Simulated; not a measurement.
# SiO2: further runs on a relaxed guess, part 3 of 3

The task, for SiO2: see whether it has a gap, which orbitals make up the states near it and how charge is shared, tighten the relaxation and compute its phonons.

DFT PBE, scalar-relativistic, plane waves, PAW. The steps go on from the part before.

## Step 5: Force constants and dispersion

File input.yaml:

```yaml
crystal:
  lattice:
    - [2.5049154706, -3.8442015407, 0.0004369275]
    - [2.5049154706, 3.8442015407, 0.0004369275]
    - [-2.1841805891, 0.0, 4.2079778864]
  atoms:
    - { symbol: Si, position: [0.320710254, 0.679289746, 0.0] }
    - { symbol: Si, position: [0.679289746, 0.320710254, 0.0] }
    - { symbol: Si, position: [0.5, 0.5, 0.5] }
    - { symbol: O, position: [0.6944504114, 0.6944504114, 0.2714970114] }
    - { symbol: O, position: [0.542730432, 0.8816150705, 0.7828156425] }
    - { symbol: O, position: [0.1183849295, 0.457269568, 0.2171843575] }
    - { symbol: O, position: [0.457269568, 0.1183849295, 0.2171843575] }
    - { symbol: O, position: [0.8816150705, 0.542730432, 0.7828156425] }
    - { symbol: O, position: [0.3055495886, 0.3055495886, 0.7285029886] }
basis:
  ecutwfc: 420
kpoints:
  mp_grid: { grid: [6, 6, 6] }
hamiltonian:
  xc: pbe
scf:
  occupations: { method: fixed }
output:
  eigenvalues: true
phonons:
  method: dfpt
  dielectric: true
  rigid_motions: translations
  eigenvectors: true
  qmesh: [2, 2, 2]
  temperatures: { t_max: 1000, t_step: 100 }
  qpath:
    path:
      - [[0.0, 0.0, 0.0], [-0.5, 0.5, 0.0], [-0.5, 0.5, 0.5], [0.0, 0.0, 0.5], [0.0, 0.0, 0.0]]
      - [[-0.5, 0.0, 0.5], [0.0, 0.0, 0.0], [-0.5, 0.0, 0.0]]
    npoints: 8
```

The run is started by

```console
$ dft run input.yaml --threads 1 --pin off --max-ram 2560MiB --backend cpu --events-out ev --progress --plain --runs-dir out
```

Output:

```text
Warning: phonons: the dynamical matrix that this run interpolates holds no multipole term above the dipole-dipole one, and a site of this crystal is no centre of inversion, so its interpolated transverse optical and acoustic branches and sound speeds can stay off near Gamma, and the density of states and the thermodynamics with them. What a run solves at a wave vector of phonons.qpoints, Gamma apart, where the deck admits one, is free of this, and under fd what a larger phonons.supercell samples
Warning: RAYON_NUM_THREADS=1 ignored (pool sized by the plan → 1); use --threads N
Engine: dft, x86_64-unknown-linux-gnu
Pseudopotentials: kind: paw
Pseudopotential: Si, paw, valence charge 4, recommended cutoff 420 eV (normal), Si.paw
Pseudopotential: O, paw, valence charge 6, recommended cutoff 420 eV (normal), O.paw
Functional definition: PBE
  parameter kappa = 0.804
  parameter beta = 0.06672455060314922
  exchange = pbe_x(kappa = kappa, mu = beta*pi^2/3)
  correlation = pbe_c(beta = beta)
Crystal: 9 atoms, lattice volume = 81.048 Å³
Basis set: ecut = 420 eV, 1585 PW (Γ), exchange–correlation on 64×64×64 points (8 copies of the dense FFT grid, shifted against one another)
Bands: 33, of which v1, the nominal top of the filled ones, is band 24 counted from 1 (23 counted from 0)
Symmetry: 4 space group operations
k-points: 112 of 216 (irreducible under 1 space group operation, time reversal used)
Non-local potential: Si, projectors of the file, l = 0: 2, l = 1: 2, l = 2: 2
Non-local potential: O, projectors of the file, l = 0: 2, l = 1: 2, l = 2: 1
PAW form: soft (Blöchl's): semilocal exchange-correlation on the pseudo side does not see the compensation charge
PAW one-centre angular grid: Si, 110 points (default); XC on 64 Gauss nodes
PAW one-centre angular grid: O, 110 points (default); XC on 64 Gauss nodes
Initial density: superposition of atomic densities (neutral atoms: chi_scale 0, normalization atom), corrected by the library's trained network
Initial wavefunctions: pseudopotential atomic-orbital guess
Functional: x = pbe(κ = 0.804, μ = 0.2195149727645171), c = pbe(β = 0.06672455060314922)
SCF iter   1: F=—  HF=-5319.741008 eV  |F-HF|=—  |Δ(HF+E_count)|=         —  Δρ=3.60e-3  dr2=6.93e-3  ethr=1.77e-3  ⟨swp⟩=5.6  Hψ=16983  notcnv=0  defer=766
preconditioner: auto → none  [insulator: Δε(μ)=5.745 eV  Ē_g=17.885 eV  n_scr=16 (ndim 8)  ℏωp=28.6 eV  f_vac=0.030  ε∞_Penn≈3.6]
SCF iter   2: F=—  HF=-5319.740173 eV  |F-HF|=—  |Δ(HF+E_count)|=   8.35e-4  Δρ=1.86e-3  dr2=1.35e-3  ethr=1.44e-5  ⟨swp⟩=3.0  Hψ=7111  notcnv=0  defer=784
SCF iter   3: F=—  HF=-5319.740454 eV  |F-HF|=—  |Δ(HF+E_count)|=   2.81e-4  Δρ=9.30e-4  dr2=3.31e-4  ethr=2.81e-6  ⟨swp⟩=2.1  Hψ=5460  notcnv=0  defer=784
SCF iter   4: F=—  HF=-5319.740580 eV  |F-HF|=—  |Δ(HF+E_count)|=   1.26e-4  Δρ=2.79e-4  dr2=3.15e-5  ethr=6.90e-7  ⟨swp⟩=2.2  Hψ=5564  notcnv=0  defer=784
SCF iter   5: F=—  HF=-5319.740595 eV  |F-HF|=—  |Δ(HF+E_count)|=   1.54e-5  Δρ=6.64e-5  dr2=1.10e-6  ethr=6.56e-8  ⟨swp⟩=2.1  Hψ=5365  notcnv=0  defer=674
SCF iter   6: F=—  HF=-5319.740597 eV  |F-HF|=—  |Δ(HF+E_count)|=   1.43e-6  Δρ=1.37e-5  dr2=7.02e-8  ethr=2.29e-9  ⟨swp⟩=2.0  Hψ=6038  notcnv=0  defer=587
SCF iter   7: F=—  HF=-5319.740597 eV  |F-HF|=—  |Δ(HF+E_count)|=   6.79e-8  Δρ=4.62e-6  dr2=7.74e-9  ethr=1.46e-10  ⟨swp⟩=2.0  Hψ=5765  notcnv=0  defer=588
SCF iter   8: F=—  HF=-5319.740597 eV  |F-HF|=—  |Δ(HF+E_count)|=   5.37e-9  Δρ=1.06e-6  dr2=3.72e-10  ethr=1.61e-11  ⟨swp⟩=2.0  Hψ=5346  notcnv=0  defer=589
SCF iter   9: F=-5319.740597 eV  HF=-5319.740597 eV  |F-HF|=6.37e-11  |Δ(HF+E_count)|=  5.72e-10  Δρ=2.46e-7  dr2=2.17e-11  ethr=1.00e-12  ⟨swp⟩=18.0  Hψ=29166  notcnv=0
SCF 1 converged in 9 iterations: F = -5319.740597 eV  dr2 = 2.17e-11
NSCF: frozen V_eff on 3 k-points
DFPT response loops at Γ: preconditioner auto → none (the input reference at scf.mixing.eps_inf says where Resta's filter doesn't serve); β = 0.50; Broyden in place of MSR1
NSCF: frozen V_eff on 68 k-points
NSCF: frozen V_eff on 224 k-points
DFPT response loops at q = (0, 0, -0.5) (fractional): preconditioner auto → Resta (q_TF=auto, 2.500 Å⁻¹)  ε∞=3.2 (no band partly filled); β = 1.00, the filter's whole step (`scf.mixing.beta` (0.50) is not read by the response loops at its default; to damp them type it under 1.00, their step now; it binds the ground state too); Broyden in place of MSR1
NSCF: frozen V_eff on 224 k-points
DFPT response loops at q = (0, -0.5, 0) (fractional): mixed as the last ones told, above
NSCF: frozen V_eff on 224 k-points
DFPT response loops at q = (0, -0.5, -0.5) (fractional): mixed as the last ones told, above
NSCF: frozen V_eff on 224 k-points
DFPT response loops at q = (-0.5, -0.5, 0) (fractional): mixed as the last ones told, above
NSCF: frozen V_eff on 224 k-points
DFPT response loops at q = (-0.5, -0.5, -0.5) (fractional): preconditioner auto → none (the input reference at scf.mixing.eps_inf says where Resta's filter doesn't serve); β = 0.50; Broyden in place of MSR1
SCF converged after 9 iterations
Free energy (F): -5319.740597 eV
Harris-Foulkes:  -5319.740597 eV  (|F-HF|=6.37e-11)
Internal energy: -5319.740597 eV  (E = F + TS)
E sigma→0 (E₀):  -5319.740597 eV
Fermi energy:    7.375042 eV
--- Per-component energies (eV) ---
  E_band       = -6.390299
  E_kinetic    = 1214.040431
  E_local      = -2241.402303  (includes V_loc(G=0)·N_el)
  E_nonlocal   = 353.443287
  E_hartree    = 805.850087
  E_xc         = -616.416189
  E_vxc        = -717.222434  (∫ρ·V_xc dr)
  E_paw        = -2490.910087  (= ΣΔE_a)
  E_vpaw       = -226.964612  (= ΣTr[D̂ρ^β])
  E_aug_tail   = 0.015251  (compensation charges beyond the density's cutoff)
  E_ewald      = -2344.361074
  E_smearing   = -0.000000  (= −TS)
  E_closure    = -0.000000  (closes the sum)
  Σ components = -5319.740597   (vs F -5319.740597, Δ=0.00e0)
--- Band table (eV; the first three rows and the last of 112) ---
  k-point 0: bands = ["-13.9777", "-11.0622", "-10.8413", "-10.3641", "-10.2508", "-9.6171", "-2.5687", "-1.6550", "0.8088", "0.9155", "1.2769", "1.8222", "2.8601", "3.2701", "3.9502", "4.2444", "4.2899", "5.5646", "5.5647", "5.8236", "6.4438", "6.5993", "7.0420", "7.3750", "13.1082", "15.9873", "16.8241", "16.8818", "18.8005", "19.3912", "19.5210", "19.9987", "20.0561"]
  k-point 1: bands = ["-13.8598", "-11.3045", "-10.9659", "-10.4096", "-10.0991", "-9.5674", "-2.1552", "-1.6944", "0.6965", "0.7568", "1.2836", "1.7157", "2.9704", "3.0448", "4.2644", "4.4769", "4.6676", "5.3508", "5.4848", "5.8566", "6.0538", "6.5928", "6.9221", "7.2434", "13.6198", "15.7671", "16.4969", "16.6574", "19.0761", "19.3193", "19.4765", "19.9375", "20.1746"]
  k-point 2: bands = ["-13.5466", "-11.8492", "-11.1316", "-10.4862", "-9.8781", "-9.4764", "-1.7241", "-1.1891", "0.1700", "0.4083", "1.2993", "2.0133", "2.9832", "3.3755", "3.8763", "4.5787", "5.1522", "5.1894", "5.2605", "5.7020", "6.0688", "6.6092", "6.6658", "6.9950", "14.6143", "15.4761", "16.1000", "16.4532", "18.3982", "18.7900", "19.6092", "19.9448", "20.3766"]
  k-point 111: bands = ["-12.1404", "-12.1302", "-12.0164", "-10.6133", "-10.3428", "-10.0274", "-0.8342", "-0.2776", "0.9656", "1.4626", "1.6769", "2.1674", "2.4720", "2.8735", "3.8846", "4.1155", "4.7273", "5.1031", "5.1616", "5.2632", "5.4996", "6.0466", "6.5554", "6.6635", "15.3302", "16.1199", "16.3368", "18.1611", "18.1643", "18.4260", "18.9311", "19.6458", "19.6581"]
--- Phonons (Γ-DFPT): 12 representative perturbations + reference, on 112 of 216 k-points (Σ response iterations 45) ---
  k mesh reduced under 1 symmetry operation, with k and −k counted as one. Each operation leaves every solved perturbation unchanged. A smaller set is not considered because the run solves the response to a homogeneous field
  ASR residual: 2.823e-5 → 0.000e0 eV/Å²; symmetrization residual: 1.868e-6 eV/Å²
  ASR residual per site (eV/Å²): 2.22e-5 2.22e-5 8.32e-6 2.52e-5 2.82e-5 2.82e-5 2.82e-5 2.82e-5 2.52e-5
  Γ frequencies (cm⁻¹): 0.00 0.00 0.00 246.53 354.01 365.08 390.37 429.46 441.37 459.00 459.92 477.35 502.75 551.01 557.06 575.73 585.88 614.74 621.02 651.78 704.39 710.94 775.05 798.52 798.77 800.12 898.58
  ε∞ (high-frequency dielectric tensor):
        3.150583    -0.000000    -0.093900
       -0.000000     3.290538    -0.000000
       -0.093900    -0.000000     3.215573
  ε⁰ (static dielectric tensor: ions relaxed, cell fixed):
        7.309426    -0.000000    -0.176797
       -0.000000    11.181719    -0.000000
       -0.176797    -0.000000     9.738262
  ε⁰ − ε∞ (ionic part):
        4.158843    -0.000000    -0.082898
       -0.000000     7.891181    -0.000000
       -0.082898    -0.000000     6.522689
  softest optical mode at Γ: 246.53 cm⁻¹; the repairs (sum rule, projections) moved no ω² at Γ by more than (1.34 cm⁻¹)²
  Born effective charges Z* (e; rows j = field, columns β = displacement):
    site 0:
         3.81661   -0.00000   -0.17538
        -0.00000    3.90118   -0.00000
         0.00922   -0.00000    3.23924
    site 1:
         3.81661   -0.00000   -0.17538
        -0.00000    3.90118   -0.00000
         0.00922   -0.00000    3.23924
    site 2:
         2.93132   -0.00000   -0.05551
        -0.00000    4.10180   -0.00000
        -0.31971   -0.00000    4.70866
    site 3:
        -1.47152    0.00000    0.35861
         0.00000   -2.01684    0.00000
         0.20263    0.00000   -1.86706
    site 4:
        -1.90537   -0.48339   -0.07774
        -0.47683   -1.96762   -0.62051
        -0.02600   -0.64127   -1.86325
    site 5:
        -1.90537    0.48339   -0.07774
         0.47683   -1.96762    0.62051
        -0.02600    0.64127   -1.86325
    site 6:
        -1.90537   -0.48339   -0.07774
        -0.47683   -1.96762   -0.62051
        -0.02600   -0.64127   -1.86325
    site 7:
        -1.90537    0.48339   -0.07774
         0.47683   -1.96762    0.62051
        -0.02600    0.64127   -1.86325
    site 8:
        -1.47152    0.00000    0.35861
         0.00000   -2.01684    0.00000
         0.20263    0.00000   -1.86706
  Z* charge neutrality: 4.080e-5 e pre-enforcement
  k-mesh period / interband length: 27.5 Å / 1.22 Å = 22.54 at k = (0.0000, 0.0000, 0.0000), direct gap 5.733 eV — 14 or more, which is no proof of convergence
  optical modes at Γ without the LO–TO term, one row a degenerate level:
      ω (cm⁻¹)  modes    IR ((D/Å)²/amu)
        246.53      1             0.0000
        354.01      1             5.2442
        365.08      1             0.0000
        390.37      1             3.4495
        429.46      1             0.0000
        441.37      1            19.6361
        459.00      1            18.0433
        459.92      1             0.0000
        477.35      1             0.0000
        502.75      1            43.2446
        551.01      1            22.3110
        557.06      1             4.2762
        575.73      1             0.0000
        585.88      1            10.5432
        614.74      1             0.0000
        621.02      1             0.0000
        651.78      1            54.2269
        704.39      1             0.0000
        710.94      1             0.0000
        775.05      1            12.5901
        798.52      1             5.0595
        798.77      1             5.8861
        800.12      1             0.0000
        898.58      1             0.0000
  optical modes at Γ + LO–TO along q̂ = [1.0000, 0.0000, 0.0000]:
      ω (cm⁻¹)  modes    IR ((D/Å)²/amu)
        246.53      1             0.0000
        354.55      1             5.0339
        365.08      1             0.0000
        401.25      1             1.5147
        429.46      1             0.0000
        441.37      1            19.6361
        459.00      1            18.0433
        459.92      1             0.0000
        477.35      1             0.0000
        507.84      1            43.1824
        551.01      1            22.3110
        558.93      1             1.7691
        575.73      1             0.0000
        585.88      1            10.5432
        614.74      1             0.0000
        621.02      1             0.0000
        704.39      1             0.0000
        710.94      1             0.0000
        770.02      1            12.2846
        798.38      1             5.4081
        798.77      1             5.8861
        800.12      1             0.0000
        898.58      1             0.0000
        957.92      1            58.8983
  optical modes at Γ + LO–TO along q̂ = [0.0000, 1.0000, 0.0000]:
      ω (cm⁻¹)  modes    IR ((D/Å)²/amu)
        246.53      1             0.0000
        354.01      1             5.2442
        365.08      1             0.0000
        390.37      1             3.4495
        429.46      1             0.0000
        449.84      1             0.0257
        459.92      1             0.0000
        477.35      1             0.0000
        502.75      1            43.2446
        505.54      1             0.6168
        557.06      1             4.2762
        575.73      1             0.0000
        576.17      1             0.1385
        614.74      1             0.0000
        621.02      1             0.0000
        651.78      1            54.2269
        704.39      1             0.0000
        710.94      1             0.0000
        761.21      1             6.3493
        775.05      1            12.5901
        798.52      1             5.0595
        800.12      1             0.0000
        898.58      1             0.0000
        965.51      1            69.2893
  optical modes at Γ + LO–TO along q̂ = [0.0000, 0.0000, 1.0000]:
      ω (cm⁻¹)  modes    IR ((D/Å)²/amu)
        246.53      1             0.0000
        365.08      1             0.0000
        366.71      1             0.3136
        391.79      1             3.4184
        429.46      1             0.0000
        441.37      1            19.6361
        459.00      1            18.0433
        459.92      1             0.0000
        477.35      1             0.0000
        551.01      1            22.3110
        552.45      1             2.8642
        575.73      1             0.0000
        585.88      1            10.5432
        614.74      1             0.0000
        621.02      1             0.0000
        636.87      1            40.5861
        696.20      1            20.1189
        704.39      1             0.0000
        710.94      1             0.0000
        791.47      1             0.7337
        798.77      1             5.8861
        800.12      1             0.0000
        898.58      1             0.0000
        975.42      1            60.0562
--- Phonons (arbitrary-q DFPT): 6 irreducible q on the 2×2×2 mesh ---
  q = [0.0000, 0.0000, 0.0000] (star 1, of the zone-centre solve; hermiticity 9.14e-8, symmetrization 2.59e-8): -0.00 -0.00 -0.00 246.53 354.01 365.08 390.37 429.46 441.37 459.00 459.92 477.35 502.75 551.01 557.06 575.73 585.88 614.74 621.02 651.78 704.39 710.94 775.05 798.52 798.77 800.12 898.58
  q = [0.0000, 0.0000, -0.5000] (star 1, 12 solved perturbations in 948 linear systems a pass and spin channel, the states on 112 of 216 k-point pairs; hermiticity 1.82e-5, symmetrization 5.95e-6): 191.31 195.27 260.58 279.53 336.74 356.71 391.15 403.13 403.70 445.15 470.34 480.67 484.80 490.16 516.71 561.92 587.69 657.25 657.34 690.60 715.86 761.64 773.72 777.72 851.83 928.96 957.45
  q = [0.0000, -0.5000, 0.0000] (star 2, 15 solved perturbations on 112 of 216 k-point pairs; hermiticity 6.58e-6, symmetrization 1.58e-6): 173.89 180.15 309.85 320.91 351.51 355.15 382.57 398.36 405.71 427.30 436.22 459.18 516.27 528.19 536.87 574.54 597.79 637.76 682.46 684.19 704.42 735.28 795.18 838.17 838.19 889.89 892.64
  q = [0.0000, -0.5000, -0.5000] (star 2, 15 solved perturbations on 112 of 216 k-point pairs; hermiticity 3.31e-5, symmetrization 7.16e-6): 194.68 235.73 257.94 282.55 344.04 346.57 374.52 382.86 397.66 423.43 464.48 473.79 479.92 504.96 521.55 545.46 641.23 657.22 678.53 685.55 744.50 755.81 784.31 819.83 821.74 904.08 910.63
  q = [-0.5000, -0.5000, 0.0000] (star 1, 12 solved perturbations in 948 linear systems a pass and spin channel, the states on 112 of 216 k-point pairs; hermiticity 1.47e-5, symmetrization 5.47e-6): 118.99 240.09 262.24 275.61 350.88 362.05 380.32 389.00 392.59 393.75 402.98 476.65 548.28 568.85 569.69 596.10 621.21 665.27 671.98 682.32 707.71 744.00 776.63 795.94 836.14 885.40 941.93
  q = [-0.5000, -0.5000, -0.5000] (star 1, 12 solved perturbations in 948 linear systems a pass and spin channel, the states on 112 of 216 k-point pairs; hermiticity 1.83e-5, symmetrization 4.91e-6): 205.51 241.75 307.80 312.26 339.77 355.96 382.61 392.63 407.10 424.51 446.86 484.78 498.69 528.98 551.98 583.60 631.38 656.69 681.25 682.82 691.14 745.23 772.58 787.20 831.94 869.86 905.26
  sum rule: each row above includes the acoustic sum rule's correction from the zone centre's row sums; it moved no ω² by more than (0.85 cm⁻¹)²
  mesh force constants: q→R imaginary residual 4.16e-18; ASR residual 2.823e-5 → 0.000e0 eV/Å²; symmetrization residual 4.263e-14 eV/Å²
  interpolated dispersion: 51 rows × 27 modes
  density of states and harmonic sums: on the 16×16×16 q-mesh, interpolated from the force constants of a 2×2×2 supercell (with the dipole–dipole term)
  largest difference from the sums on the solved wave vectors: F 5.21e-2 eV, S 8.53e-5 and C_V 3.13e-5 eV/K
  zero-point energy: 0.906840 eV/cell   skipped modes (ω ≤ 0): 3   left out of the sums: 2.71e-5 of the cell's modes: C_V's classical limit lies that fraction below 3 k_B per atom; for a crystal, a wire or a layer, F and S can be off by more, and a phonons.interpolated_qmesh denser along its periods is the remedy for the sampling
```

Run time: 31 min. Hardware: 1 thread of Intel Xeon Platinum 8259CL at 2.50GHz (Skylake/Cascade Lake), shared host; peak memory 1.4 GiB.

From phbands.tsv, interpolated from the 2×2×2 mesh, the frequencies at the labelled points (cm⁻¹; i: imaginary):

```
point                                                                                                  frequencies
    Y  119 240 262 276 351 362 380 389 393 394 403 477 548 569 570 596 621 665 672 682 708 744 777 796 836 885 942
    M  206 242 308 312 340 356 383 393 407 424 447 485 499 529 552 584 631 657 681 683 691 745 773 787 832 870 905
    A  191 195 261 280 337 357 391 403 404 445 470 481 485 490 517 562 588 657 657 691 716 762 774 778 852 929 957
   L2  195 236 258 283 344 347 374 383 398 423 464 474 480 505 522 546 641 657 678 686 744 756 784 820 822 904 911
   V2  174 180 310 321 352 355 383 398 406 427 436 459 516 528 537 574 598 638 682 684 704 735 795 838 838 890 893
```

Phonon density of states in bins of 40 cm⁻¹:

| bin centre (cm⁻¹) | share of modes (%) |
| --- | --- |
| 20 | 0.0 |
| 60 | 0.2 |
| 100 | 0.5 |
| 140 | 1.1 |
| 180 | 2.3 |
| 220 | 3.3 |
| 260 | 4.0 |
| 300 | 4.5 |
| 340 | 6.0 |
| 380 | 6.4 |
| 420 | 7.8 |
| 460 | 7.5 |
| 500 | 5.6 |
| 540 | 6.9 |
| 580 | 3.6 |
| 620 | 4.0 |
| 660 | 7.1 |
| 700 | 6.0 |
| 740 | 3.4 |
| 780 | 6.0 |
| 820 | 5.2 |
| 860 | 2.5 |
| 900 | 3.9 |
| 940 | 2.2 |
| 980 | 0.1 |

phthermo.tsv, divided by the number of atoms:

```csv
T (K),F_vib (meV),S (k_B),C_V (k_B)
0,100.8,0.00,0.00
100,100.5,0.11,0.31
200,97.7,0.58,1.13
300,90.2,1.17,1.78
400,77.6,1.74,2.18
500,60.4,2.25,2.42
600,38.9,2.71,2.58
700,13.8,3.12,2.68
800,-14.6,3.48,2.75
900,-46.0,3.80,2.80
1000,-80.1,4.10,2.83
```

## Step 6: What came out

The summary covers parts 1 to 3.

| quantity | value |
| --- | --- |
| gap | 5.73 eV, direct on the path |
| Bader charges | Si +3.25 to +3.26, O -1.63 to -1.62 e |
| highest frequency on the q mesh (Γ without the LO field) | 957 cm⁻¹ |
| zero-point energy | 100.8 meV/atom |
| S and C_V at 300 K | 1.17 and 1.78 k_B/atom |

In words: The gap is 5.73 eV, with the valence top at Γ and the conduction bottom at Γ on the path. Of the projected weight, the top eV of the valence band is O 2p (98 %), and the lowest eV of the conduction band Si 3s (52 %) and O 2s (32 %). The charge transfer is large (3.3 e by Bader), and the ELF peak of 0.86 on the O–Si line shows directed, polar covalent bonding. No mode on the 2×2×2 mesh is imaginary. The q mesh is coarse, so values between its points are rough. At 300 K the heat capacity has reached 59 % of the Dulong–Petit value: stiff, high modes are still partly frozen out.
